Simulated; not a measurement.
# GaAs: a line through an energy map, part 2 of 2

Aim: follow the energy of GaAs (P6_3mc, No. 186; 4 atoms in the cell) along one coordinate, equal normal strain along x and y, with the other held at amplitude of mode 4 (56 cm⁻¹) = −0.308 Å.

DFT PBE, scalar-relativistic, plane waves, PAW. Earlier steps stand in the parts before.

### Step 6. The run at (−0.308 Å, 2 %)

input.yaml reads:

```yaml
crystal:
  lattice:
    - [4.1305254669, 0.0, 0.0]
    - [-2.0652627335, 3.5771399853, 0.0]
    - [0.0, 0.0, 6.6734502106]
  atoms:
    - { symbol: Ga, position: [0.2572752137, 0.6666666667, 0.9999082722] }
    - { symbol: Ga, position: [0.7427247863, 0.3333333333, 0.4999082722] }
    - { symbol: As, position: [0.4054424661, 0.6666666667, 0.3740917278] }
    - { symbol: As, position: [0.5945575339, 0.3333333333, 0.8740917278] }
basis:
  ecutwfc: 420
kpoints:
  mp_grid: { grid: [9, 9, 6] }
hamiltonian:
  xc: pbe
  pseudopotentials: { kind: paw, paw: { folder: soft_1 } }
scf:
  occupations: { method: gaussian, width: 0.03 }
output:
  forces: true
  stress: true
  eigenvalues: true
  write_density: true
  write_potential: true
  elf: true
  volumetric_format: npy
```

On the command line:

```sh
> dft run input.yaml --threads 1 --pin off --max-ram 2048MiB --backend cpu --events-out ev --progress --plain --runs-dir out
```

Standard output (excerpt; [...] marks lines left out):

```text
Warning: RAYON_NUM_THREADS=1 ignored (pool sized by the plan → 1); use --threads N
[...]
Pseudopotentials: kind: paw
Pseudopotential: Ga, paw, valence charge 13, recommended cutoff 420 eV (normal), <dir>
Pseudopotential: As, paw, valence charge 15, recommended cutoff 420 eV (normal), <dir>
Functional definition: PBE
[...]
Crystal: 4 atoms, lattice volume = 98.603 Å³
Basis set: ecut = 420 eV, 1907 PW (Γ), exchange–correlation on 60×60×90 points (8 copies of the dense FFT grid, shifted against one another)
Bands: 34, of which v1, the nominal top of the filled ones, is band 28 counted from 1 (27 counted from 0)
Symmetry: 2 space group operations
Space group: P21 (ITA 4), of the structure as read, at distance tolerance 4.6e-5 Å
k-points: 164 of 486 (time reversal used)
[...]
SCF iter   1: F=—  HF=-17279.656657 eV  |F-HF|=—  |Δ(HF+E_count)|=         —  Δρ=4.02e-2  dr2=8.67e-1  ethr=3.10e-3  ⟨swp⟩=6.1  Hψ=20576  notcnv=0
[...]
SCF iter   9: F=-17279.492263 eV  HF=-17279.492263 eV  |F-HF|=2.29e-8  |Δ(HF+E_count)|=   1.02e-6  Δρ=2.97e-6  dr2=1.11e-8  ethr=1.79e-10  ⟨swp⟩=13.9  Hψ=40754  notcnv=0
[...]
SCF converged after 9 iterations
Free energy (F): -17279.492263 eV
[...]
E sigma→0 (E₀):  -17279.492263 eV
Entropy (-TS):   -0.000001 eV (-0.000 meV/atom)
Fermi energy:    6.959796 eV
[...]
--- Forces (eV/Å), atoms counted from 1 ---
  atom   1  Ga     0.26290712     0.06165264     0.13017317
  atom   2  Ga    -0.26290712    -0.06165264     0.13017317
  atom   3  As    -0.33341049     0.01942434    -0.13018018
  atom   4  As     0.33341049    -0.01942434    -0.13018018
[...]
--- Stress (GPa, compression-positive) ---
       -3.507493      -1.011783       0.000000
       -1.011783      -2.529063       0.000000
        0.000000       0.000000      -2.027304
  P = ⅓ Tr σ = -2.6880 GPa (-26.880 kbar)
--- Band table (eV; the first three rows and the last of 164) ---
[...]
```

It took 28 s on 1 thread of Intel Xeon 6975P-C (Granite Rapids), shared host; peak memory 0.67 GiB.

Density in a lattice plane of the grid's cell (edges 4.13 and 6.67 Å, at 0.333 of the third edge), which holds Ga and As.

Ten even steps from ' ' (0.03 e/Å³) to '@' (43.73 e/Å³):
```
                ....        
              ::##++        
              ::##++..      
                ....        
                            
                            
                            
                            
                    --::    
                  ::@@##..  
                    --::    
                            
                            
                            
                            
                            
                            
                            
                            
                            
```
Columns run along the first of these edges and rows up along the second, over one cell in 14 and 20 even steps from the bottom left corner. Atoms in the plane (fractional): Ga at (0.74, 0.50), As at (0.59, 0.87).

ELF in the same plane.

Ten even steps from '0' (0.03) to '9' (0.77):
```
43358986347897
43369972014787
32258972003776
21147886447875
10014788899874
10001479999863
21000146654433
33110123322233
34432233210013
46665543200002
57777764210013
67778875322233
56777876322234
35667664322222
23455431100001
12333100000000
12221000000001
22221122334333
33233466677765
43346888778986
```
Columns run along the first of these edges and rows up along the second, over one cell in 14 and 20 even steps from the bottom left corner. Atoms in the plane (fractional): Ga at (0.74, 0.50), As at (0.59, 0.87).

Both are smooth fields of the valence electrons: close to the nuclei they are not physical.

The highest ELF values outside the cores: 0.79 on the As–Ga line, 1.1 Å from As.

That is 205 meV from the zero.

### Step 7. Point (−0.308 Å, 4 %)

input.yaml: that of step 6 with these lines changed.

```diff
@@ -2,4 +2,4 @@
   lattice:
-    - [4.1305254669, 0.0, 0.0]
-    - [-2.0652627335, 3.5771399853, 0.0]
+    - [4.2115161623, 0.0, 0.0]
+    - [-2.1057580812, 3.647279985, 0.0]
     - [0.0, 0.0, 6.6734502106]
@@ -23,5 +23 @@
   eigenvalues: true
-  write_density: true
-  write_potential: true
-  elf: true
-  volumetric_format: npy
```

On the command line:

```sh
> dft run input.yaml --threads 1 --pin off --max-ram 2048MiB --backend cpu --events-out ev --progress --plain --runs-dir out
```

Standard output (excerpt; [...] marks lines left out):

```text
Warning: RAYON_NUM_THREADS=1 ignored (pool sized by the plan → 1); use --threads N
[...]
[... 4 set-up lines as earlier in the session ...]
[...]
Crystal: 4 atoms, lattice volume = 102.508 Å³
Basis set: ecut = 420 eV, 1973 PW (Γ), exchange–correlation on 60×60×90 points (8 copies of the dense FFT grid, shifted against one another)
Bands: 34, of which v1, the nominal top of the filled ones, is band 28 counted from 1 (27 counted from 0)
[... 1 set-up line as earlier in the session ...]
Space group: P21 (ITA 4), of the structure as read, at distance tolerance 4.7e-5 Å
k-points: 164 of 486 (time reversal used)
[...]
SCF iter   1: F=—  HF=-17279.550368 eV  |F-HF|=—  |Δ(HF+E_count)|=         —  Δρ=3.88e-2  dr2=8.39e-1  ethr=3.10e-3  ⟨swp⟩=6.1  Hψ=20490  notcnv=0
[...]
SCF iter   9: F=-17279.389663 eV  HF=-17279.389663 eV  |F-HF|=2.87e-8  |Δ(HF+E_count)|=   1.24e-6  Δρ=3.27e-6  dr2=1.29e-8  ethr=1.79e-10  ⟨swp⟩=8.5  Hψ=22572  notcnv=0
[...]
SCF converged after 9 iterations
Free energy (F): -17279.389663 eV
[...]
E sigma→0 (E₀):  -17279.389662 eV
Entropy (-TS):   -0.000001 eV (-0.000 meV/atom)
Fermi energy:    6.499274 eV
[...]
--- Forces (eV/Å), atoms counted from 1 ---
  atom   1  Ga     0.24366485     0.06420413     0.04764608
  atom   2  Ga    -0.24366485    -0.06420413     0.04764608
  atom   3  As    -0.35265394     0.01774716    -0.04764721
  atom   4  As     0.35265394    -0.01774716    -0.04764721
[...]
--- Stress (GPa, compression-positive) ---
       -5.775081      -1.099308       0.000000
       -1.099308      -4.815945       0.000000
        0.000000       0.000000      -2.448275
  P = ⅓ Tr σ = -4.3464 GPa (-43.464 kbar)
--- Band table (eV; the first three rows and the last of 164) ---
[...]
```

It took 24 s on 1 thread of Intel Xeon 6975P-C (Granite Rapids), shared host; peak memory 0.7 GiB.

On the map this point reads 307 meV.

### Step 8. Changed: ecutwfc 800 eV

input.yaml: that of step 7 with these lines changed.

```diff
@@ -11,3 +11,3 @@
 basis:
-  ecutwfc: 420
+  ecutwfc: "800 eV"
 kpoints:
@@ -21,3 +21,3 @@
   forces: true
+  eigenvalues: true
   stress: true
-  eigenvalues: true
```

On the command line:

```sh
> dft run input.yaml --threads 1 --pin off --max-ram 2048MiB --backend cpu --events-out ev --progress --plain --runs-dir out
```

Standard output (excerpt; [...] marks lines left out):

```text
Warning: RAYON_NUM_THREADS=1 ignored (pool sized by the plan → 1); use --threads N
[...]
[... 4 set-up lines as earlier in the session ...]
[...]
Crystal: 4 atoms, lattice volume = 102.508 Å³
Basis set: ecut = 800 eV, 5239 PW (Γ), exchange–correlation on 80×80×128 points (8 copies of the dense FFT grid, shifted against one another)
Bands: 34, of which v1, the nominal top of the filled ones, is band 28 counted from 1 (27 counted from 0)
[... 2 set-up lines as earlier in the session ...]
k-points: 164 of 486 (time reversal used)
[...]
SCF iter   1: F=—  HF=-17279.555009 eV  |F-HF|=—  |Δ(HF+E_count)|=         —  Δρ=3.89e-2  dr2=8.40e-1  ethr=3.10e-3  ⟨swp⟩=6.2  Hψ=20797  notcnv=0
[...]
SCF iter   9: F=-17279.394076 eV  HF=-17279.394076 eV  |F-HF|=2.55e-8  |Δ(HF+E_count)|=   2.19e-6  Δρ=5.60e-6  dr2=2.36e-8  ethr=1.79e-10  ⟨swp⟩=6.7  Hψ=27135  notcnv=0
[...]
SCF converged after 9 iterations
Free energy (F): -17279.394076 eV
[...]
E sigma→0 (E₀):  -17279.394076 eV
Entropy (-TS):   -0.000001 eV (-0.000 meV/atom)
Fermi energy:    6.498785 eV
[...]
--- Forces (eV/Å), atoms counted from 1 ---
  atom   1  Ga     0.24373090     0.06417705     0.04765079
  atom   2  Ga    -0.24373090    -0.06417705     0.04765079
  atom   3  As    -0.35262152     0.01771645    -0.04765232
  atom   4  As     0.35262152    -0.01771645    -0.04765232
[...]
--- Stress (GPa, compression-positive) ---
       -5.775598      -1.099259       0.000000
       -1.099259      -4.816250       0.000000
        0.000000       0.000000      -2.448651
  P = ⅓ Tr σ = -4.3468 GPa (-43.468 kbar)
--- Band table (eV; the first three rows and the last of 164) ---
[...]
```

Run time: 53 s. Hardware: 1 thread of Intel Xeon 6975P-C (Granite Rapids), shared host; peak memory 1.2 GiB.

```csv
run,ending,energy change,pressure (GPa),gap (eV),force (eV/Å),cycles,time
step 7,converged,0,-4.3,0.13,0.36,9,24 s
variant,converged,-1.1 meV/atom,-4.3,0.13,0.36,9,53 s
```

Changing the cutoff moves the energy by -1.1 meV/atom. More plane waves (800 against 420 eV) lower the energy, so the reference carries about that much basis error. Cost: 53 s against 24 s.

### Step 9. What came out

The summary covers parts 1 to 2.

```
equal normal strain along x and y (%)  step  energy (meV)  slope (meV per %)  pressure (GPa)  band gap on the k-mesh (eV)  largest force on an atom (eV/Å)
                                   −4     3           343                −96             5.7                         0.58                             0.69
                                   −2     4           206                −43             2.2                         0.41                             0.51
                                    0     5           166                  1            −0.6                         0.23                             0.40
                                    2     6           205                 36            −2.7                         0.14                             0.36
                                    4     7           307                 65            −4.3                         0.13                             0.36
```

Energies count from the relaxed high-symmetry cell. Slopes come from the forces (and the stress, where the cell changes), not from differences of energies.

```csv
run,outcome
"step 8, run with ecutwfc 800 eV (against step 7)",-1.1 meV/atom
```

In words: Along the line the energy is lowest at 0 %, 166 meV from the zero. A fit to energies and slopes at the lowest point and its two neighbours puts the minimum at −0.1 %, with a curvature of about 20 meV per %². The well is lopsided: two grid steps out, the energy rises by 178 meV towards smaller values and 141 meV towards larger ones. The highest point computed, at −4 %, lies 178 meV above the lowest. This is one cut through a surface in two coordinates; the map's lowest point lies off it. 

These are semilocal Kohn-Sham gaps, which aren't the measured quantity. Such gaps usually fall short of the measured ones.
